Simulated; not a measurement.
**Mg: guest atoms put in**

The task, for Mg: put H on empty sites and find the uptake energy and the swelling.

Method: DFT PBE, scalar-relativistic, plane waves, PAW.

9 further runs of the same task are left out: 1 that didn't finish, 8 set aside as unsound or not needed.

**1. The system as given**

It takes space group R-3m (No. 166, trigonal). Conventional cell: a = 3.204 Å, b = 3.204 Å, c = 23.225 Å, α = 90.00°, β = 90.00°, γ = 120.00°. Mg (site symmetry -3m) has 12 Mg at 3.18 to 3.20 Å as nearest neighbours. Mg (site symmetry 3m) has 12 Mg at 3.17 to 3.20 Å as nearest neighbours.

Coordinates:

```xyz
3
Lattice="1.6018 0.9248 7.7416 -1.6018 0.9248 7.7416 0.0000 -1.8496 7.7416" Properties=species:S:1:pos:R:3 pbc="T T T"
Mg    0.0000    0.0000    0.0000
Mg    0.0000    0.0000    5.1569
Mg    0.0000    0.0000   18.0678
```

It goes back to an entry of the Materials Project, which need not be the stable form.

This cell was relaxed beforehand with the same method: volume 22.94 Å³/atom, gap on the mesh none (metal).

Reference energy of this cell: -5771.3960 eV (3 atoms, 12×12×12 mesh, zero smearing).

**2. Case: 2 H put on empty site 2 in one host cell**

The empty site lies 2.21 Å from the nearest host atom; the cell of 1 host cell is widened for the start only if the site is tight.

The cell holds 3 Mg, 2 H: a = 7.959 Å, b = 7.959 Å, c = 7.959 Å, α = 23.22°, β = 23.22°, γ = 23.22°.

**3. Probe: one point at the start**

input.yaml

```yaml
crystal:
  lattice:
    - [1.601824527, 0.9248138218, 7.7415503895]
    - [-1.601824527, 0.9248138218, 7.7415503895]
    - [0.0, -1.8496276436, 7.7415503895]
  atoms:
    - { symbol: Mg, position: [0.0, 0.0, 0.0] }
    - { symbol: Mg, position: [0.222043561, 0.222043561, 0.222043561] }
    - { symbol: Mg, position: [0.777956439, 0.777956439, 0.777956439] }
    - { symbol: H, position: [0.3888888889, 0.3888888889, 0.3888888889] }
    - { symbol: H, position: [0.6111111111, 0.6111111111, 0.6111111111] }
basis:
  ecutwfc: 420
kpoints:
  mp_grid: { grid: [6, 6, 6] }
hamiltonian:
  xc: pbe
scf:
  occupations: { method: gaussian, width: 0.1 }
output:
  forces: true
  stress: true
  eigenvalues: true
```

The run is started by

```bash
$ dft run input.yaml --threads 2 --pin off --max-ram 5120MiB --backend cpu --events-out ev --progress --plain --runs-dir out
```

Log (excerpt; [...] marks lines left out):

```text
[...]
SCF converged after 7 iterations
Free energy (F): -5802.385751 eV
[...]
E sigma→0 (E₀):  -5802.380970 eV
Entropy (-TS):   -0.009560 eV (-1.912 meV/atom)
Fermi energy:    6.318001 eV
[...]
--- Forces (eV/Å), atoms counted from 1 ---
  atom   1  Mg     0.00000000     0.00000000     0.00000000
  atom   2  Mg     0.00000000     0.00000000    -0.30527786
  atom   3  Mg     0.00000000    -0.00000000     0.30527786
  atom   4  H      0.00000000     0.00000000    -0.24757686
  atom   5  H      0.00000000    -0.00000000     0.24757686
[...]
--- Stress (GPa, compression-positive) ---
        1.355332      -0.000000       0.000000
       -0.000000       1.355332      -0.000000
        0.000000      -0.000000      -0.799075
  P = ⅓ Tr σ = 0.6372 GPa (6.372 kbar)
--- Band table (eV; the first three rows and the last of 32) ---
  k-point 0: bands = ["-70.0702", "-69.7349", "-69.7334", "-36.8215", "-36.8175", "-36.8175", "-36.5011", "-36.4838", "-36.4763", "-36.4763", "-36.4737", "-36.4737", "-2.8967", "-1.0290", "1.2474", "7.3722", "7.7783", "13.4168", "13.5338", "16.1319", "16.1319"]
[...]
```

Run time: 0.43 s. Hardware: 2 threads of AMD EPYC 9R45 (Zen 5), shared host; peak memory 0.39 GiB.

The probe gives pressure 0.6 GPa, largest force 0.31 eV/Å, gap on this mesh none (metal). Stress or forces are large, so a loose relaxation on a coarse mesh comes first.

**4. A loose first relaxation**

input.yaml, as its differences from that of step 3:

```diff
@@ -23 +23,6 @@
   eigenvalues: true
+relax:
+  adjacent_minimum: "off"
+  f_tol: 0.0325
+  max_steps: 70
+  cell: { stress_tol: 0.24 }
```

The run is started by

```bash
$ dft run input.yaml --threads 2 --pin off --max-ram 5120MiB --backend cpu --events-out ev --progress --plain --runs-dir out
```

Log (excerpt; [...] marks lines left out):

```text
Warning: RAYON_NUM_THREADS=2 ignored (pool sized by the plan → 2); use --threads N
[...]
Pseudopotentials: kind: paw
Pseudopotential: Mg, paw, valence charge 10, recommended cutoff 420 eV (normal), Mg.paw
Pseudopotential: H, paw, valence charge 1, recommended cutoff 420 eV (normal), H.paw
Functional definition: PBE
[...]
Crystal: 5 atoms, lattice volume = 68.810 Å³
[...]
relax step   3: F+E_penalty+E_count = -5802.47516247 eV  Δ(F+E_penalty+E_count) = -5.949e-2 eV  max|allowed force component| = 1.288e-1 eV/Å  Δτ_max = 0.1950 Å  P = +0.636 GPa  Ω = 69.514 Å³  energy of the carried Pulay correction = -2.443e-4 eV  (6 SCF iters, dr2 threshold 5.00e-7 eV, accepted)
[...]
SCF iter   4: F=—  HF=-5802.487689 eV  |F-HF|=—  |Δ(HF+E_count)|=   7.13e-6  Δρ=6.05e-5  dr2=2.57e-6  ethr=2.16e-7  ⟨swp⟩=2.0  Hψ=789  notcnv=0
```

**5. The log goes on: 2 H put on empty site 2 of 1 host cells, relaxed**

The log, continued:

```text
SCF iter   5: F=-5802.487689 eV  HF=-5802.487689 eV  |F-HF|=1.02e-7  |Δ(HF+E_count)|=   4.02e-9  Δρ=1.70e-5  dr2=2.19e-7  ethr=1.56e-9  ⟨swp⟩=6.2  Hψ=3215  notcnv=0
SCF 4 converged in 5 iterations: F = -5802.487689 eV  dr2 = 2.19e-7
relax step   4: F+E_penalty+E_count = -5802.48768853 eV  Δ(F+E_penalty+E_count) = -1.253e-2 eV  max|allowed force component| = 6.865e-2 eV/Å  Δτ_max = 0.0880 Å  P = -0.293 GPa  Ω = 70.442 Å³  energy of the carried Pulay correction = -5.619e-4 eV  (5 SCF iters, dr2 threshold 5.00e-7 eV, accepted)
Crystal: 5 atoms, lattice volume = 70.079 Å³
iter 1 solved again at ethr=4.09e-6 eV; its pass at ethr=3.10e-3 eV (dr2=1.31e-3 eV) is discarded
SCF iter   1: F=—  HF=-5802.490674 eV  |F-HF|=—  |Δ(HF+E_count)|=         —  Δρ=1.18e-3  dr2=1.31e-3  ethr=4.09e-6  ⟨swp⟩=2.4  Hψ=3551  notcnv=0
preconditioner: auto → Kerker (q_TF=auto, 2.394 Å⁻¹)  [metal: Δε(μ)=0.049 eV  Ē_g=7.344 eV  σ=0.100 eV  W_gap=0.26  n_scr=16 (ndim 8)  ℏωp=12.5 eV  f_vac=0.000  D(μ)=1.97/eV (n_scr^D=10)]
SCF iter   2: F=—  HF=-5802.490502 eV  |F-HF|=—  |Δ(HF+E_count)|=   1.73e-4  Δρ=7.24e-4  dr2=5.98e-4  ethr=4.08e-6  ⟨swp⟩=1.0  Hψ=672  notcnv=0
SCF iter   3: F=—  HF=-5802.490352 eV  |F-HF|=—  |Δ(HF+E_count)|=   1.50e-4  Δρ=9.65e-5  dr2=1.20e-5  ethr=1.87e-6  ⟨swp⟩=1.8  Hψ=751  notcnv=0
SCF iter   4: F=—  HF=-5802.490356 eV  |F-HF|=—  |Δ(HF+E_count)|=   4.25e-6  Δρ=2.11e-5  dr2=1.62e-7  ethr=1.56e-9  ⟨swp⟩=4.8  Hψ=3140  notcnv=0
SCF iter   5: F=-5802.490356 eV  HF=-5802.490356 eV  |F-HF|=3.82e-9  |Δ(HF+E_count)|=  8.29e-10  Δρ=5.67e-6  dr2=1.35e-8  ethr=5.06e-10  ⟨swp⟩=2.1  Hψ=2155  notcnv=0
SCF 5 converged in 5 iterations: F = -5802.490356 eV  dr2 = 1.35e-8
relax step   5: F+E_penalty+E_count = -5802.49035626 eV  Δ(F+E_penalty+E_count) = -2.668e-3 eV  max|allowed force component| = 1.237e-2 eV/Å  Δτ_max = 0.0216 Å  P = +0.011 GPa  Ω = 70.079 Å³  energy of the carried Pulay correction = -4.381e-4 eV  (5 SCF iters, dr2 threshold 5.00e-7 eV, accepted)
Initial wavefunctions: pseudopotential atomic-orbital guess (no wavefunctions were taken with the density)
iter 1 solved again at ethr=3.12e-8 eV; its pass at ethr=3.10e-3 eV (dr2=9.98e-6 eV) is discarded
SCF iter   1: F=—  HF=-5802.490861 eV  |F-HF|=—  |Δ(HF+E_count)|=         —  Δρ=1.07e-4  dr2=3.87e-7  ethr=3.12e-8  ⟨swp⟩=3.1  Hψ=4658  notcnv=0
preconditioner: auto → Kerker (q_TF=auto, 2.394 Å⁻¹)  [metal: Δε(μ)=0.047 eV  Ē_g=7.343 eV  σ=0.100 eV  W_gap=0.25  n_scr=16 (ndim 8)  ℏωp=12.5 eV  f_vac=0.000  D(μ)=1.98/eV (n_scr^D=10)]
SCF iter   2: F=—  HF=-5802.490890 eV  |F-HF|=—  |Δ(HF+E_count)|=   2.94e-5  Δρ=5.51e-5  dr2=1.09e-7  ethr=1.21e-9  ⟨swp⟩=2.0  Hψ=799  notcnv=0
SCF iter   3: F=-5802.490898 eV  HF=-5802.490898 eV  |F-HF|=2.49e-9  |Δ(HF+E_count)|=   7.75e-6  Δρ=1.42e-6  dr2=6.44e-10  ethr=3.60e-12  ⟨swp⟩=3.5  Hψ=2813  notcnv=0
SCF 6 converged in 3 iterations: F = -5802.490898 eV  dr2 = 6.44e-10
relax step   6: F+E_penalty+E_count = -5802.49089775 eV  Δ(F+E_penalty+E_count) = -5.415e-4 eV  max|allowed force component| = 1.237e-2 eV/Å  Δτ_max = 0.0000 Å  P = +0.017 GPa  Ω = 70.079 Å³  stress off target by 1.16e-1 GPa  SCF on the basis re-selected at this cell (its energy is not comparable with the rows above)  (3 SCF iters)
basis re-selected at this cell: Δ(F+E_penalty+E_count) = -5.415e-4 eV, ΔP = +0.006 GPa vs the last step (what re-selecting the basis moved, of the pressure what is left beyond the Pulay correction that the steps carried, after the strain that the cell walked since its last selection, with what the two solves' SCF thresholds leave and, on support functions, any second-order correction that the steps lacked; it is no measure of the basis error at this ecutwfc). This SCF's stress stands 1.16e-1 GPa from its target on what of the cell is left free (relax.cell.stress_tol is 2.40e-1 GPa) and its largest allowed force component is 1.24e-2 eV/Å (relax.f_tol is 3.25e-2 eV/Å): within both
SCF converged after 3 iterations
Free energy (F): -5802.490898 eV
Harris-Foulkes:  -5802.490898 eV  (|F-HF|=2.49e-9)
Internal energy: -5802.481015 eV  (E = F + TS)
E sigma→0 (E₀):  -5802.485957 eV
Entropy (-TS):   -0.009882 eV (-1.976 meV/atom)
Fermi energy:    6.127809 eV
--- Per-component energies (eV) ---
  E_band       = -1064.940289
  E_kinetic    = 252.546270
  E_local      = -4812.243635  (includes V_loc(G=0)·N_el)
  E_nonlocal   = 289.553127
  E_hartree    = 1712.978864
  E_xc         = -104.042423
  E_vxc        = -134.369876  (∫ρ·V_xc dr)
  E_paw        = -878.661460  (= ΣΔE_a)
  E_vpaw       = -86.381985  (= ΣTr[D̂ρ^β])
  E_aug_tail   = -0.002137  (compensation charges beyond the density's cutoff)
  E_ewald      = -2262.609622
  E_smearing   = -0.009882  (= −TS)
  E_closure    = -0.000000  (closes the sum)
  Σ components = -5802.490898   (vs F -5802.490898, Δ=0.00e0)
--- Forces (eV/Å), atoms counted from 1 ---
  atom   1  Mg    -0.00000000     0.00000000     0.00000000
  atom   2  Mg    -0.00000000    -0.00000000    -0.01236961
  atom   3  Mg     0.00000000     0.00000000     0.01236961
  atom   4  H      0.00000000    -0.00000000    -0.00949725
  atom   5  H     -0.00000000     0.00000000     0.00949725
  max |Σ_I F_I| component: 4.55e-18 eV/Å
--- Stress (GPa, compression-positive) ---
       -0.032396      -0.000000       0.000000
       -0.000000      -0.032396       0.000000
        0.000000       0.000000       0.116332
  P = ⅓ Tr σ = 0.0172 GPa (0.172 kbar)
--- Band table (eV; the first three rows and the last of 32) ---
  k-point 0: bands = ["-70.1858", "-69.9745", "-69.9720", "-36.9416", "-36.9325", "-36.9325", "-36.7475", "-36.7239", "-36.7167", "-36.7167", "-36.7122", "-36.7122", "-2.9854", "-0.5264", "0.9136", "7.0757", "8.5859", "12.7845", "13.3891", "15.4744", "15.4744"]
  k-point 1: bands = ["-70.1855", "-69.9741", "-69.9718", "-36.9408", "-36.9375", "-36.9337", "-36.7459", "-36.7268", "-36.7192", "-36.7182", "-36.7164", "-36.7130", "-2.5064", "-0.1386", "1.4531", "7.1027", "9.0233", "10.1724", "11.2136", "13.3780", "13.6106"]
  k-point 2: bands = ["-70.1848", "-69.9730", "-69.9715", "-36.9473", "-36.9394", "-36.9361", "-36.7430", "-36.7347", "-36.7244", "-36.7223", "-36.7211", "-36.7147", "-1.1473", "0.8894", "2.9074", "5.8931", "6.9259", "8.9657", "9.6578", "11.5777", "11.7058"]
  k-point 31: bands = ["-70.1858", "-69.9746", "-69.9720", "-36.9416", "-36.9325", "-36.9325", "-36.7469", "-36.7245", "-36.7167", "-36.7167", "-36.7122", "-36.7122", "-2.8445", "-1.2330", "2.3233", "4.6889", "11.2051", "12.9582", "14.2819", "14.5632", "15.2860"]
--- Relaxed structure (5 steps of the walk, 5 accepted, 1 SCFs on fresh bases) ---
  F+E_penalty+E_count = -5802.49089775 eV   max|allowed force component| = 1.237e-2 eV/Å   (the final SCF, on the basis selected at the relaxed cell)
  cell:  # Å, volume = 70.0786 Å³
    - [1.634467844249744, 0.9436604498593766, 7.572544079435002]
    - [-1.634467844249744, 0.9436604498593766, 7.572544079435002]
    - [-4.5172236635767205e-32, -1.8873208997187547, 7.572544079435002]
  atoms:
    - { symbol: Mg, position: [2.688955140039603e-19, 2.688955140039613e-19, 2.6889551400395923e-19] }
    - { symbol: Mg, position: [0.21968743139284683, 0.21968743139284683, 0.2196874313928468] }
    - { symbol: Mg, position: [0.7803125686071529, 0.7803125686071529, 0.7803125686071528] }
    - { symbol: H, position: [0.3793077713287872, 0.3793077713287872, 0.3793077713287872] }
    - { symbol: H, position: [0.6206922286712129, 0.6206922286712129, 0.6206922286712129] }
```

Run time: 2.5 s. Hardware: 2 threads of AMD EPYC 9R45 (Zen 5), shared host; peak memory 0.42 GiB.

Step by step:

```
step  energy from step 1 (eV/cell)  largest force component (eV/Å)  pressure (GPa)  volume (Å³)
   1                        0.0000                          0.3053            0.64        68.81
   2                       -0.0299                          0.5682            0.97        68.52
   3                       -0.0894                          0.1288            0.64        69.51
   4                       -0.1019                          0.0687           -0.29        70.44
   5                       -0.1046                          0.0124            0.01        70.08
   6                       -0.1051                          0.0124            0.02        70.08
```

Step 1 is the start. Step 6 repeats the geometry before on a plane-wave basis chosen anew for that cell, so the energy can jump there without any move; the table keeps such jumps.

| input's cell | before | after | change |
| --- | --- | --- | --- |
| a (Å) | 7.959 | 7.804 | -2.0 % |
| b (Å) | 7.959 | 7.804 | -2.0 % |
| c (Å) | 7.959 | 7.804 | -2.0 % |
| α (°) | 23.22 | 24.18 | +0.96° |
| β (°) | 23.22 | 24.18 | +0.96° |
| γ (°) | 23.22 | 24.18 | +0.96° |
| volume (Å³/atom) | 13.76 | 14.02 | +1.8 % |

The largest move, 0.22 Å, apart from the change of the cell, is shared by several atoms, H5 among them.

**6. Relaxing cell and atoms**

input.yaml

```yaml
crystal:
  lattice:
    - [1.6344678442, 0.9436604499, 7.5725440794]
    - [-1.6344678442, 0.9436604499, 7.5725440794]
    - [0.0, -1.8873208997, 7.5725440794]
  atoms:
    - { symbol: Mg, position: [0.0, 0.0, 0.0] }
    - { symbol: Mg, position: [0.2196874314, 0.2196874314, 0.2196874314] }
    - { symbol: Mg, position: [0.7803125686, 0.7803125686, 0.7803125686] }
    - { symbol: H, position: [0.3793077713, 0.3793077713, 0.3793077713] }
    - { symbol: H, position: [0.6206922287, 0.6206922287, 0.6206922287] }
basis:
  ecutwfc: 420
kpoints:
  mp_grid: { grid: [12, 12, 12] }
hamiltonian:
  xc: pbe
scf:
  occupations: { method: gaussian, width: 0.1 }
output:
  forces: true
  stress: true
  eigenvalues: true
relax:
  adjacent_minimum: "off"
  f_tol: 0.025
  max_steps: 70
  cell: { stress_tol: 0.12 }
```

The run is started by

```bash
$ dft run input.yaml --threads 2 --pin off --max-ram 5120MiB --backend cpu --events-out ev --progress --plain --runs-dir out
```

Log (excerpt; [...] marks lines left out):

```text
Warning: RAYON_NUM_THREADS=2 ignored (pool sized by the plan → 2); use --threads N
[...]
[... 4 set-up lines as earlier in the session ...]
[...]
Crystal: 5 atoms, lattice volume = 70.079 Å³
[...]
relax step  11: F+E_penalty+E_count = -5802.88161891 eV  Δ(F+E_penalty+E_count) = -1.580e-2 eV  max|allowed force component| = 5.241e-3 eV/Å  Δτ_max = 0.0324 Å  P = +0.000 GPa  Ω = 81.459 Å³  energy of the carried Pulay correction = -8.507e-4 eV  (6 SCF iters, dr2 threshold 5.00e-7 eV, accepted)
relax step  12: F+E_penalty+E_count = -5802.89426314 eV  Δ(F+E_penalty+E_count) = -1.264e-2 eV  max|allowed force component| = 2.549e-2 eV/Å  Δτ_max = 0.0258 Å  P = +0.223 GPa  Ω = 83.193 Å³  energy of the carried Pulay correction = -1.401e-3 eV  (5 SCF iters, dr2 threshold 5.00e-7 eV, accepted)
```

(Continued in part 2 of 3.)
